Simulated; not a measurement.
# SnPb2Se3: what a guessed cell relaxes into, part 3 of 3

Aim: relax a trial structure of SnPb2Se3 and see where it ends.

DFT PBE, scalar-relativistic, plane waves, PAW. Earlier steps stand in the parts before.

## Step 4: Variant: symmetry.detect false, mp_grid.grid [8, 8, 8]

Contents of input.yaml:

```yaml
crystal:
  lattice:
    - [-2.18128574, 2.18128574, 9.2527433479]
    - [2.18128574, -2.18128574, 9.2527433479]
    - [2.18128574, 2.18128574, -9.2527433479]
  atoms:
    - { symbol: Sn, position: [0.0, 0.0, 0.0] }
    - { symbol: Pb, position: [0.6663977221, 0.6663977221, 0.0] }
    - { symbol: Pb, position: [0.3336022779, 0.3336022779, 0.0] }
    - { symbol: Se, position: [0.8361527267, 0.8361527267, 0.0] }
    - { symbol: Se, position: [0.5, 0.5, 0.0] }
    - { symbol: Se, position: [0.1638472733, 0.1638472733, 0.0] }
  symmetry: { detect: false }
basis:
  ecutwfc: 420
kpoints:
  mp_grid: { grid: [8, 8, 8] }
hamiltonian:
  xc: pbe
scf:
  occupations: { method: gaussian, width: 0.1 }
output:
  forces: true
  eigenvalues: true
  stress: true
```

Run with:

```
$ dft run input.yaml --threads 1 --pin off --max-ram 2560MiB --backend cpu --events-out ev --progress --plain --runs-dir out
```

The log of the run, shortened:

```text
Warning: RAYON_NUM_THREADS=1 ignored (pool sized by the plan → 1); use --threads N
[...]
Pseudopotentials: kind: paw
Pseudopotential: Sn, paw, valence charge 14, recommended cutoff 420 eV (normal), Sn.paw
Pseudopotential: Pb, paw, valence charge 14, recommended cutoff 420 eV (normal), Pb.paw
Pseudopotential: Se, paw, valence charge 16, recommended cutoff 420 eV (normal), Se.paw
Functional definition: PBE
[...]
Crystal: 6 atoms, lattice volume = 176.098 Å³
[...]
  atom   3  Pb     0.00000001     0.00000001     0.00069008
  atom   4  Se    -0.00000003    -0.00000005     0.00354731
  atom   5  Se    -0.00000001    -0.00000002     0.00000002
  atom   6  Se     0.00000004     0.00000004    -0.00354721
[...]
--- Stress (GPa, compression-positive) ---
       -0.015264       0.000000      -0.000000
        0.000000      -0.015264      -0.000000
       -0.000000      -0.000000      -0.001346
  P = ⅓ Tr σ = -0.0106 GPa (-0.106 kbar)
--- Band table (eV; the first three rows and the last of 260) ---
[...]
```

It took 2.6 min on 1 thread of Intel Xeon Platinum 8488C (Sapphire Rapids), shared host; peak memory 1.7 GiB.

| run | ending | energy change | pressure (GPa) | gap (eV) | force (eV/Å) | cycles | time |
| --- | --- | --- | --- | --- | --- | --- | --- |
| step 3 | converged | 0 | 0.0 | 0.04 | 0.00 | - | 6.2 min |
| variant | converged | -0.2 meV/atom | 0.0 | 0.04 | 0.00 | 9 | 2.6 min |

Changing the use of symmetry and k-point mesh leaves the energy as it was (-0.2 meV/atom).

## Step 5: What came out

What follows sums up all 3 parts. Changes of volume or cell count from the first structure of part 1.

```
                              quantity                                                                       value
symmetry at the end (tolerance 0.05 Å)                                                space group I4/mmm (No. 139)
                     conventional cell  a = 4.363 Å, b = 4.363 Å, c = 18.505 Å, α = 90.00°, β = 90.00°, γ = 90.00°
                                volume                                                               29.35 Å³/atom
     energy over the elements, grey Sn                                                               -0.52 eV/atom
                       gap on the mesh                                                                     0.04 eV
```

The space group I4/mmm (No. 139) is kept, and the volume per atom grows by 0.7 % from the first guess. It lies below the elements, which doesn't yet make it stable: competing phases were not computed in this session. No finished test with a distortion of lower symmetry is shown, so the end may be a saddle point. Spin-orbit coupling is left out, which matters for the bands of Pb.
